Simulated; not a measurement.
# CuI: the cell at several levels of theory

Cell and atoms of the published phase of CuI (P6_3mc) are relaxed in turn with PBE, r2SCAN, PBEsol, LDA and HSE06.

Code: an electronic-structure code. PAW datasets, plane waves, zero pressure. (Simulation; spin polarisation is off.)

### Step 1. The cell

It is hexagonal, P6_3mc (No. 186); a = 4.310 Å, c = 7.090 Å in the conventional setting, 28.51 Å³ an atom. Near Cu stand 4 I at 2.62–2.73 Å; near I stand 4 Cu at 2.62–2.73 Å.

The structure in full:

```cif
data_structure
_symmetry_space_group_name_H-M 'P6_3mc'
_symmetry_Int_Tables_number 186
_cell_length_a 4.3100
_cell_length_b 4.3100
_cell_length_c 7.0900
_cell_angle_alpha 90.000
_cell_angle_beta 90.000
_cell_angle_gamma 120.000
_cell_volume 114.06
loop_
_atom_site_label
_atom_site_type_symbol
_atom_site_symmetry_multiplicity
_atom_site_Wyckoff_symbol
_atom_site_fract_x
_atom_site_fract_y
_atom_site_fract_z
_atom_site_occupancy
Cu1 Cu 2 b 0.33333 0.66667 0.00000 1
I1 I 2 b 0.33333 0.66667 0.38500 1
```

### Step 2. Relaxation with PBE

File input.yaml:

```yaml
crystal:
  lattice:
    - [4.31, 0.0, 0.0]
    - [-2.155, 3.7325694903, 0.0]
    - [0.0, 0.0, 7.09]
  atoms:
    - { symbol: Cu, position: [0.3333333333, 0.6666666667, 0.0] }
    - { symbol: Cu, position: [0.6666666667, 0.3333333333, 0.5] }
    - { symbol: I, position: [0.3333333333, 0.6666666667, 0.385] }
    - { symbol: I, position: [0.6666666667, 0.3333333333, 0.885] }
kpoints:
  mp_grid: { grid: [6, 6, 4] }
hamiltonian:
  xc: pbe
scf:
  occupations: { method: fermi_dirac, width: 0.02 }
relax:
  f_tol: 0.005
  cell: {}
output:
  write_density: true
  write_potential: true
  elf: true
  volumetric_format: npy
```

The run is started by

```sh
dft run input.yaml --threads 2 --pin off --max-ram 2211MiB --backend cpu --events-out ev --progress --plain --runs-dir out
```

The log of the run, shortened:

```text
Warning: RAYON_NUM_THREADS=2 ignored (pool sized by the plan → 2); use --threads N
[...]
Pseudopotentials: kind: paw
Pseudopotential: Cu, paw, valence charge 19, recommended cutoff 420 eV (normal), Cu.paw
Pseudopotential: I, paw, valence charge 17, recommended cutoff 420 eV (normal), I.paw
Functional definition: PBE
[...]
Crystal: 4 atoms, lattice volume = 114.059 Å³
Basis set: ecut = 420 eV, 2237 PW (Γ), exchange–correlation on 60×60×96 points (8 copies of the dense FFT grid, shifted against one another)
Bands: 44, of which v1, the nominal top of the filled ones, is band 36 counted from 1 (35 counted from 0)
Symmetry: 12 space group operations
Space group: P63mc (ITA 186), of the structure as read, at distance tolerance 4.8e-5 Å
[...]
  P = ⅓ Tr σ = 0.0030 GPa (0.030 kbar)
--- Band table (eV; the first three rows and the last of 21) ---
[...]
--- Relaxed structure (4 steps of the walk, 4 accepted, 1 SCFs on fresh bases) ---
  F+E_penalty+E_count = -28276.71987696 eV   max|allowed force component| = 1.328e-3 eV/Å   (the final SCF, on the basis selected at the relaxed cell)
  cell:  # Å, volume = 112.3733 Å³
    - [4.288466714831842, 0.0, 0.0]
    - [-2.144233357415921, 3.713921118328371, 0.0]
    - [0.0, 0.0, 7.055512433055784]
  atoms:
    - { symbol: Cu, position: [0.33333333333333326, 0.6666666666666665, 0.006119338375562313] }
    - { symbol: Cu, position: [0.6666666666666666, 0.33333333333333326, 0.5061193383755623] }
    - { symbol: I, position: [0.33333333333333326, 0.6666666666666665, 0.3788806616244378] }
    - { symbol: I, position: [0.6666666666666666, 0.33333333333333326, 0.8788806616244379] }
```

It took 45 s on 2 threads of an Arm CPU, shared host; peak memory 0.48 GiB.

Ionic steps:

| step | energy change (meV/atom) | largest force (eV/Å) | pressure (GPa) | volume (Å³/atom) |
| --- | --- | --- | --- | --- |
| 1 | 0.0 | 0.1477 | -0.40 | 28.515 |
| 2 | -3.2 | 0.0901 | 0.04 | 28.099 |
| 3 | -4.2 | 0.0175 | -0.04 | 28.118 |
| 4 | -4.3 | 0.0013 | 0.00 | 28.093 |
| 5 | -4.1 | 0.0013 | 0.00 | 28.093 |

Step 5 solves the same cell on a plane-wave basis chosen anew, so the energy can jump there without a move.

The table lists every geometry solved, with passes on a fresh basis, whose energies don't compare exactly with the rows above.

|  | before | after | change |
| --- | --- | --- | --- |
| a (Å) | 4.310 | 4.288 | -0.50 % |
| c (Å) | 7.090 | 7.056 | -0.49 % |
| volume (Å³/atom) | 28.515 | 28.093 | -1.48 % |
| shortest distance (Å) | 2.619 | 2.630 | +0.44 % |
| space group | P6_3mc | P6_3mc | same |

Density in a lattice plane of the grid's cell (edges 4.29 and 7.06 Å, at 0.333 of the third edge), which holds Cu and I.

Ten even steps from ' ' (0.02 e/Å³) to '@' (55.82 e/Å³):
```
                  ..        
                ..::::..    
                ..::::      
                            
                            
                            
                            
                            
                ..==--      
                --@@##..    
                ..::::      
                            
                            
                            
                            
                            
                            
                            
                            
                            
```
Columns run along the first of these edges and rows up along the second, over one cell in 14 and 20 even steps from the bottom left corner. Atoms in the plane (fractional): Cu at (0.67, 0.51), I at (0.67, 0.88).

ELF in the same plane.

Values, 12 rows by 8 columns:
```
0.53 0.15 0.21 0.66 0.58 0.18 0.28 0.64
0.58 0.12 0.21 0.67 0.59 0.20 0.32 0.63
0.34 0.04 0.09 0.51 0.69 0.65 0.65 0.68
0.09 0.02 0.03 0.14 0.26 0.23 0.24 0.23
0.14 0.15 0.15 0.15 0.17 0.27 0.23 0.16
0.28 0.54 0.49 0.20 0.20 0.82 0.58 0.16
0.53 0.68 0.66 0.38 0.15 0.23 0.20 0.15
0.58 0.67 0.66 0.45 0.18 0.16 0.16 0.22
0.34 0.53 0.49 0.25 0.07 0.04 0.05 0.10
0.09 0.16 0.14 0.06 0.03 0.04 0.04 0.04
0.14 0.16 0.15 0.17 0.42 0.58 0.55 0.31
0.28 0.15 0.16 0.46 0.67 0.62 0.62 0.68
```
Columns run along the first of these edges and rows up along the second, over one cell in 8 and 12 even steps from the bottom left corner. Atoms in the plane (fractional): Cu at (0.67, 0.51), I at (0.67, 0.88).

Both are smooth fields of the valence electrons: close to the nuclei they are not physical.

Outside the cores ELF peaks at 0.70 beside I, off the lines to its neighbours, 1.3 Å from I; 0.70 on the I–Cu line, 1.1 Å from I.

### Step 3. Relaxation with r2SCAN

Start: the result of step 2.

File input.yaml:

```yaml
crystal:
  lattice:
    - [4.2884667148, 0.0, 0.0]
    - [-2.1442333574, 3.7139211183, 0.0]
    - [0.0, 0.0, 7.0555124331]
  atoms:
    - { symbol: Cu, position: [0.3333333333, 0.6666666667, 0.0061193384] }
    - { symbol: Cu, position: [0.6666666667, 0.3333333333, 0.5061193384] }
    - { symbol: I, position: [0.3333333333, 0.6666666667, 0.3788806616] }
    - { symbol: I, position: [0.6666666667, 0.3333333333, 0.8788806616] }
kpoints:
  mp_grid: { grid: [6, 6, 4] }
hamiltonian:
  xc: r2scan
scf:
  occupations: { method: fermi_dirac, width: 0.02 }
relax:
  f_tol: 0.005
  cell: {}
```

The run is started by

```sh
dft run input.yaml --threads 2 --pin off --max-ram 2211MiB --backend cpu --events-out ev --progress --plain --runs-dir out
```

The log of the run:

```text
Warning: RAYON_NUM_THREADS=2 ignored (pool sized by the plan → 2); use --threads N
Engine: dft, aarch64-unknown-linux-gnu
[... 1 set-up line as earlier in the session ...]
Pseudopotential: Cu, paw, valence charge 19, recommended cutoff 500 eV (meta_gga), Cu.paw
Pseudopotential: I, paw, valence charge 17, recommended cutoff 500 eV (meta_gga), I.paw
Functional definition: r2SCAN
  parameter k0 = 0.174
  parameter k1 = 0.065
  parameter a1 = 4.9479
  exchange = r2scan_x(k0 = k0, k1 = k1, a1 = a1)
  correlation = r2scan_c
Crystal: 4 atoms, lattice volume = 112.373 Å³
Basis set: ecut = 500 eV, 2839 PW (Γ), exchange–correlation on 128×128×216 points (64 copies of the dense FFT grid, shifted against one another)
Bands: 44, of which v1, the nominal top of the filled ones, is band 36 counted from 1 (35 counted from 0)
[... 2 set-up lines as earlier in the session ...]
k-points: 21 of 144 (time reversal used)
Non-local potential: Cu, projectors of the file, l = 0: 3, l = 1: 2, l = 2: 3, l = 3: 1
Non-local potential: I, projectors of the file, l = 0: 2, l = 1: 2, l = 2: 2, l = 3: 2
PAW form: soft (Blöchl's): semilocal exchange-correlation on the pseudo side does not see the compensation charge
PAW frozen core: Cu, regenerated for the run's functional (the file was generated under x = pbe(κ = 0.804, μ = 0.2195149727645171), c = pbe(β = 0.06672455060314922))
PAW frozen core: I, regenerated for the run's functional (the file was generated under x = pbe(κ = 0.804, μ = 0.2195149727645171), c = pbe(β = 0.06672455060314922))
PAW one-centre angular grid: Cu, 590 points (default); XC on 160 Gauss nodes
PAW one-centre angular grid: I, 590 points (default); XC on 160 Gauss nodes
Initial density: superposition of atomic densities (neutral atoms: chi_scale 0, normalization atom), corrected by the library's trained network
Initial wavefunctions: pseudopotential atomic-orbital guess
Functional: x = r2scan, c = r2scan; τ floored in thin density (d = 2e-4 eV/Å³)
SCF iter   1: F=—  HF=-28319.325776 eV  |F-HF|=—  |Δ(HF+E_count)|=         —  Δρ=2.35e-2  dr2=3.66e-1  dr2_τ=2.08e-3  ethr=1.77e-3  ⟨swp⟩=8.1  Hψ=4185  notcnv=0  defer=5
preconditioner: auto → Resta (q_TF=auto, 2.533 Å⁻¹)  ε∞=5.8  [insulator: Δε(μ)=1.847 eV  Ē_g=9.602 eV  σ=0.020 eV  W_gap=1.00  n_scr=34 (ndim 8)  ℏωp=21.0 eV  f_vac=0.179  D(μ)=0.00/eV (n_scr^D=0)  ε∞_Penn≈5.8]
SCF iter   2: F=—  HF=-28319.313473 eV  |F-HF|=—  |Δ(HF+E_count)|=   1.23e-2  Δρ=1.18e-2  dr2=8.08e-2  dr2_τ=3.03e-3  ethr=5.09e-4  ⟨swp⟩=2.8  Hψ=1987  notcnv=0  defer=53
SCF iter   3: F=—  HF=-28319.272290 eV  |F-HF|=—  |Δ(HF+E_count)|=   4.12e-2  Δρ=4.82e-3  dr2=1.67e-2  dr2_τ=1.45e-4  ethr=1.12e-4  ⟨swp⟩=2.0  Hψ=1744  notcnv=0  defer=32
automatic band count: iteration 3 solves 43 bands in place of 44: the levels show a gap, and the empty bands left out lie too high to hold charge; the band table lists the bands solved (type scf.n_extra_bands for more)
SCF iter   4: F=—  HF=-28319.269541 eV  |F-HF|=—  |Δ(HF+E_count)|=   2.75e-3  Δρ=5.88e-4  dr2=2.72e-4  dr2_τ=2.46e-5  ethr=2.32e-5  ⟨swp⟩=2.1  Hψ=1376  notcnv=0  defer=37
SCF iter   5: F=—  HF=-28319.269851 eV  |F-HF|=—  |Δ(HF+E_count)|=   3.10e-4  Δρ=2.02e-4  dr2=4.89e-5  dr2_τ=8.20e-7  ethr=3.77e-7  ⟨swp⟩=2.0  Hψ=1244  notcnv=0  defer=16
automatic band count: iteration 5 solves 42 bands in place of 43: the levels show a gap, and the empty bands left out lie too high to hold charge; the band table lists the bands solved (type scf.n_extra_bands for more)
SCF iter   6: F=—  HF=-28319.269886 eV  |F-HF|=—  |Δ(HF+E_count)|=   3.46e-5  Δρ=1.03e-4  dr2=6.70e-6  dr2_τ=1.68e-7  ethr=6.79e-8  ⟨swp⟩=2.0  Hψ=1244  notcnv=0  defer=16
SCF iter   7: F=—  HF=-28319.269889 eV  |F-HF|=—  |Δ(HF+E_count)|=   3.79e-6  Δρ=1.67e-5  dr2=2.93e-7  dr2_τ=2.92e-9  ethr=9.31e-9  ⟨swp⟩=2.3  Hψ=1219  notcnv=0  defer=16
SCF iter   8: F=-28319.269890 eV  HF=-28319.269890 eV  |F-HF|=5.18e-9  |Δ(HF+E_count)|=   2.32e-7  Δρ=2.79e-6  dr2=1.04e-8  dr2_τ=2.23e-10  ethr=1.39e-10  ⟨swp⟩=5.0  Hψ=3313  notcnv=0
SCF 1 converged in 8 iterations: F = -28319.269890 eV  dr2 = 1.04e-8
relax step   1: F+E_penalty+E_count = -28319.26988958 eV  Δ(F+E_penalty+E_count) = +0.000e0 eV  max|allowed force component| = 3.575e-3 eV/Å  Δτ_max = 0.0000 Å  P = -1.119 GPa  Ω = 112.373 Å³  (8 SCF iters, dr2 threshold 1.00e-7 eV, accepted)
Crystal: 4 atoms, lattice volume = 109.124 Å³
Basis set: ecut = 500 eV, 2779 PW (Γ), exchange–correlation on 128×128×216 points (64 copies of the dense FFT grid, shifted against one another)
Initial density: handed on by an earlier stage of this run
Initial wavefunctions: those handed on with the density
iter 1 solved again at ethr=7.55e-6 eV; its pass at ethr=3.10e-3 eV (dr2=5.43e-3 eV) is discarded
SCF iter   1: F=—  HF=-28319.249794 eV  |F-HF|=—  |Δ(HF+E_count)|=         —  Δρ=2.62e-3  dr2=5.70e-3  dr2_τ=2.15e-2  ethr=7.55e-6  ⟨swp⟩=2.0  Hψ=4624  notcnv=0
automatic band count: iteration 1 solves 41 bands in place of 44: the levels show a gap, and the empty bands left out lie too high to hold charge; the band table lists the bands solved (type scf.n_extra_bands for more)
preconditioner: auto → Resta (q_TF=auto, 2.546 Å⁻¹)  ε∞=7.3  [insulator: Δε(μ)=1.672 eV  Ē_g=8.502 eV  σ=0.020 eV  W_gap=1.00  n_scr=34 (ndim 8)  ℏωp=21.3 eV  f_vac=0.168  D(μ)=0.00/eV (n_scr^D=0)  ε∞_Penn≈7.3]
SCF iter   2: F=—  HF=-28319.282138 eV  |F-HF|=—  |Δ(HF+E_count)|=   3.23e-2  Δρ=1.38e-3  dr2=1.67e-3  dr2_τ=3.65e-5  ethr=7.55e-6  ⟨swp⟩=3.0  Hψ=1923  notcnv=0
SCF iter   3: F=—  HF=-28319.281764 eV  |F-HF|=—  |Δ(HF+E_count)|=   3.74e-4  Δρ=7.51e-4  dr2=3.43e-4  dr2_τ=5.23e-6  ethr=2.31e-6  ⟨swp⟩=2.0  Hψ=1679  notcnv=0
SCF iter   4: F=—  HF=-28319.281722 eV  |F-HF|=—  |Δ(HF+E_count)|=   4.27e-5  Δρ=4.34e-4  dr2=1.36e-4  dr2_τ=8.64e-7  ethr=4.76e-7  ⟨swp⟩=2.0  Hψ=937  notcnv=0
SCF iter   5: F=—  HF=-28319.281732 eV  |F-HF|=—  |Δ(HF+E_count)|=   1.02e-5  Δρ=1.11e-4  dr2=1.17e-5  dr2_τ=9.30e-8  ethr=1.88e-7  ⟨swp⟩=2.0  Hψ=1085  notcnv=0
SCF iter   6: F=—  HF=-28319.281734 eV  |F-HF|=—  |Δ(HF+E_count)|=   2.06e-6  Δρ=2.34e-5  dr2=7.46e-7  dr2_τ=1.15e-8  ethr=1.63e-8  ⟨swp⟩=2.0  Hψ=1221  notcnv=0
SCF iter   7: F=-28319.281734 eV  HF=-28319.281734 eV  |F-HF|=1.86e-9  |Δ(HF+E_count)|=   4.33e-7  Δρ=1.05e-5  dr2=6.94e-8  dr2_τ=4.27e-10  ethr=5.56e-10  ⟨swp⟩=5.0  Hψ=3023  notcnv=0
SCF 2 converged in 7 iterations: F = -28319.281734 eV  dr2 = 6.94e-8
relax step   2: F+E_penalty+E_count = -28319.28173429 eV  Δ(F+E_penalty+E_count) = -1.184e-2 eV  max|allowed force component| = 6.075e-3 eV/Å  Δτ_max = 0.0010 Å  P = +0.083 GPa  Ω = 109.124 Å³  energy of the carried Pulay correction = +9.481e-4 eV  (7 SCF iters, dr2 threshold 4.00e-7 eV, accepted)
Crystal: 4 atoms, lattice volume = 109.336 Å³
iter 1 solved again at ethr=5.27e-8 eV; its pass at ethr=3.10e-3 eV (dr2=3.79e-5 eV) is discarded
SCF iter   1: F=—  HF=-28319.281487 eV  |F-HF|=—  |Δ(HF+E_count)|=         —  Δρ=1.95e-4  dr2=3.45e-5  dr2_τ=2.59e-4  ethr=5.27e-8  ⟨swp⟩=3.2  Hψ=4532  notcnv=0
automatic band count: iteration 1 solves 41 bands in place of 44: the levels show a gap, and the empty bands left out lie too high to hold charge; the band table lists the bands solved (type scf.n_extra_bands for more)
preconditioner: auto → Resta (q_TF=auto, 2.545 Å⁻¹)  ε∞=7.3  [insulator: Δε(μ)=1.718 eV  Ē_g=8.494 eV  σ=0.020 eV  W_gap=1.00  n_scr=34 (ndim 8)  ℏωp=21.3 eV  f_vac=0.170  D(μ)=0.00/eV (n_scr^D=0)  ε∞_Penn≈7.3]
SCF iter   2: F=—  HF=-28319.281741 eV  |F-HF|=—  |Δ(HF+E_count)|=   2.54e-4  Δρ=1.06e-4  dr2=8.74e-6  dr2_τ=2.29e-7  ethr=4.80e-8  ⟨swp⟩=2.5  Hψ=1694  notcnv=0
SCF iter   3: F=—  HF=-28319.281743 eV  |F-HF|=—  |Δ(HF+E_count)|=   2.81e-6  Δρ=6.37e-5  dr2=2.23e-6  dr2_τ=3.92e-8  ethr=1.21e-8  ⟨swp⟩=2.0  Hψ=1579  notcnv=0
SCF iter   4: F=—  HF=-28319.281743 eV  |F-HF|=—  |Δ(HF+E_count)|=   2.70e-7  Δρ=3.14e-5  dr2=6.61e-7  dr2_τ=1.90e-8  ethr=3.10e-9  ⟨swp⟩=2.0  Hψ=1059  notcnv=0
SCF iter   5: F=—  HF=-28319.281743 eV  |F-HF|=—  |Δ(HF+E_count)|=   7.77e-8  Δρ=1.08e-5  dr2=9.91e-8  dr2_τ=1.13e-9  ethr=9.18e-10  ⟨swp⟩=2.3  Hψ=1292  notcnv=0
SCF iter   6: F=-28319.281743 eV  HF=-28319.281743 eV  |F-HF|=1.31e-9  |Δ(HF+E_count)|=   1.35e-8  Δρ=2.23e-6  dr2=6.38e-9  dr2_τ=1.01e-10  ethr=2.95e-11  ⟨swp⟩=3.6  Hψ=3494  notcnv=0
SCF 3 converged in 6 iterations: F = -28319.281743 eV  dr2 = 6.38e-9
relax step   3: F+E_penalty+E_count = -28319.28174332 eV  Δ(F+E_penalty+E_count) = -9.028e-6 eV  max|allowed force component| = 3.602e-3 eV/Å  Δτ_max = 0.0010 Å  P = -0.004 GPa  Ω = 109.336 Å³  energy of the carried Pulay correction = +8.854e-4 eV  (6 SCF iters, dr2 threshold 2.13e-8 eV, accepted)
Initial wavefunctions: pseudopotential atomic-orbital guess (no wavefunctions were taken with the density)
iter 1 solved again at ethr=4.44e-7 eV; its pass at ethr=3.10e-3 eV (dr2=3.20e-4 eV) is discarded
SCF iter   1: F=—  HF=-28319.280933 eV  |F-HF|=—  |Δ(HF+E_count)|=         —  Δρ=3.84e-5  dr2=3.59e-7  dr2_τ=8.62e-7  ethr=4.44e-7  ⟨swp⟩=3.2  Hψ=6401  notcnv=0
eigensolver tolerance schedule: the retry pair's looser diagonalisation over-reported the residual by 889.10 of it (diagonalisation noise at 0.15 of the residual, at the tolerance the schedule requests for it); recorded, not acted on — ethr = c·dr2/N_el stays at c = 1.0e-1
preconditioner: auto → Resta (q_TF=auto, 2.545 Å⁻¹)  ε∞=6.0  [insulator: Δε(μ)=1.715 eV  Ē_g=9.536 eV  σ=0.020 eV  W_gap=1.00  n_scr=34 (ndim 8)  ℏωp=21.3 eV  f_vac=0.170  D(μ)=0.00/eV (n_scr^D=0)  ε∞_Penn≈6.0]
SCF iter   2: F=—  HF=-28319.280940 eV  |F-HF|=—  |Δ(HF+E_count)|=   7.57e-6  Δρ=4.75e-5  dr2=1.32e-6  dr2_τ=6.18e-8  ethr=4.99e-10  ⟨swp⟩=2.3  Hψ=1710  notcnv=0
SCF iter   3: F=—  HF=-28319.280941 eV  |F-HF|=—  |Δ(HF+E_count)|=   2.17e-7  Δρ=2.27e-5  dr2=2.46e-7  dr2_τ=1.86e-8  ethr=4.99e-10  ⟨swp⟩=2.0  Hψ=1681  notcnv=0
SCF iter   4: F=—  HF=-28319.280941 eV  |F-HF|=—  |Δ(HF+E_count)|=   1.57e-7  Δρ=2.83e-6  dr2=3.01e-9  dr2_τ=9.21e-11  ethr=3.41e-10  ⟨swp⟩=2.0  Hψ=1662  notcnv=0
SCF iter   5: F=—  HF=-28319.280941 eV  |F-HF|=—  |Δ(HF+E_count)|=   1.13e-8  Δρ=1.23e-6  dr2=5.85e-10  dr2_τ=9.94e-11  ethr=4.17e-12  ⟨swp⟩=2.0  Hψ=1680  notcnv=0
SCF iter   6: F=-28319.280941 eV  HF=-28319.280941 eV  |F-HF|=3.64e-11  |Δ(HF+E_count)|=  7.89e-10  Δρ=2.01e-7  dr2=3.24e-11  dr2_τ=4.38e-12  ethr=1.00e-12  ⟨swp⟩=4.0  Hψ=3902  notcnv=0
SCF 4 converged in 6 iterations: F = -28319.280941 eV  dr2 = 3.24e-11
relax step   4: F+E_penalty+E_count = -28319.28094054 eV  Δ(F+E_penalty+E_count) = +8.028e-4 eV  max|allowed force component| = 3.588e-3 eV/Å  Δτ_max = 0.0000 Å  P = -0.013 GPa  Ω = 109.336 Å³  stress off target by 2.09e-2 GPa  SCF on the basis re-selected at this cell (its energy is not comparable with the rows above)  (6 SCF iters)
basis re-selected at this cell: Δ(F+E_penalty+E_count) = +8.028e-4 eV, ΔP = -0.009 GPa vs the last step (what re-selecting the basis moved, of the pressure what is left beyond the Pulay correction that the steps carried, after the strain that the cell walked since its last selection, with what the two solves' SCF thresholds leave and, on support functions, any second-order correction that the steps lacked; it is no measure of the basis error at this ecutwfc). This SCF's stress stands 2.09e-2 GPa from its target on what of the cell is left free (relax.cell.stress_tol is 5.00e-2 GPa) and its largest allowed force component is 3.59e-3 eV/Å (relax.f_tol is 5.00e-3 eV/Å): within both
SCF converged after 6 iterations
Free energy (F): -28319.280941 eV
Harris-Foulkes:  -28319.280941 eV  (|F-HF|=3.64e-11)
Internal energy: -28319.280941 eV  (E = F + TS)
E sigma→0 (E₀):  -28319.280941 eV
Fermi energy:    9.115142 eV
--- Per-component energies (eV) ---
  E_band       = -1797.996910
  E_kinetic    = 978.375379
  E_local      = -15203.777346  (includes V_loc(G=0)·N_el)
  E_nonlocal   = 642.205676
  E_hartree    = 7082.136572
  E_xc         = -404.130880
  E_vxc        = -520.252987  (∫ρ·V_xc dr)
  E_paw        = -13063.295869  (= ΣΔE_a)
  E_vpaw       = -1891.945201  (= ΣTr[D̂ρ^β])
  E_aug_tail   = 0.000239  (compensation charges beyond the density's cutoff)
  E_vtau       = 33.123950  (kinetic-family band-sum trace: ∫τ·v_τ [+ j·A + Jᵃ·Aᵃ] dr)
  E_ewald      = -8350.338600
  E_core_change = -0.456110  (= ΣΔE_core)
  E_smearing   = -0.000000  (= −TS)
  E_closure    = -0.000000  (closes the sum)
  Σ components = -28319.280941   (vs F -28319.280941, Δ=0.00e0)
--- Forces (eV/Å), atoms counted from 1 ---
  atom   1  Cu    -0.00000000    -0.00000000     0.00358863
  atom   2  Cu    -0.00000000     0.00000000     0.00358863
  atom   3  I     -0.00000000    -0.00000000    -0.00358688
  atom   4  I     -0.00000000     0.00000000    -0.00358688
  max |Σ_I F_I| component: 3.50e-6 eV/Å
--- Stress (GPa, compression-positive) ---
       -0.008532       0.000000      -0.000000
        0.000000      -0.008532       0.000000
       -0.000000       0.000000      -0.020925
  P = ⅓ Tr σ = -0.0127 GPa (-0.127 kbar)
--- Relaxed structure (3 steps of the walk, 3 accepted, 1 SCFs on fresh bases) ---
  F+E_penalty+E_count = -28319.28094054 eV   max|allowed force component| = 3.588e-3 eV/Å   (the final SCF, on the basis selected at the relaxed cell)
  cell:  # Å, volume = 109.3359 Å³
    - [4.246954815888232, -4.506486703781471e-35, -4.188951336553489e-18]
    - [-2.123477407944116, 3.677970759283873, 2.0944756682767445e-18]
    - [-6.891786785871217e-18, 0.0, 6.999657644873296]
  atoms:
    - { symbol: Cu, position: [0.3333333333333333, 0.6666666666666666, 0.006409855174694771] }
    - { symbol: Cu, position: [0.6666666666666666, 0.3333333333333333, 0.5064098551746948] }
    - { symbol: I, position: [0.3333333333333333, 0.6666666666666666, 0.3785901448253053] }
    - { symbol: I, position: [0.6666666666666666, 0.3333333333333333, 0.8785901448253055] }
```

Wall time 78 s (2 threads of an Arm CPU, shared host); peak memory 0.67 GiB.

The path of the relaxation:

| step | energy change (meV/atom) | largest force (eV/Å) | pressure (GPa) | volume (Å³/atom) |
| --- | --- | --- | --- | --- |
| 1 | 0.0 | 0.0036 | -1.12 | 28.093 |
| 2 | -3.0 | 0.0061 | 0.08 | 27.281 |
| 3 | -3.0 | 0.0036 | 0.00 | 27.334 |
| 4 | -2.8 | 0.0036 | -0.01 | 27.334 |

Step 4 solves the same cell on a plane-wave basis chosen anew, so the energy can jump there without a move.

The table lists every geometry solved, with passes on a fresh basis, whose energies don't compare exactly with the rows above.

|  | before | after | change |
| --- | --- | --- | --- |
| a (Å) | 4.288 | 4.247 | -0.97 % |
| c (Å) | 7.056 | 7.000 | -0.79 % |
| volume (Å³/atom) | 28.093 | 27.334 | -2.70 % |
| shortest distance (Å) | 2.630 | 2.605 | -0.95 % |
| space group | P6_3mc | P6_3mc | same |

(Part 1 of 4 ends here.)
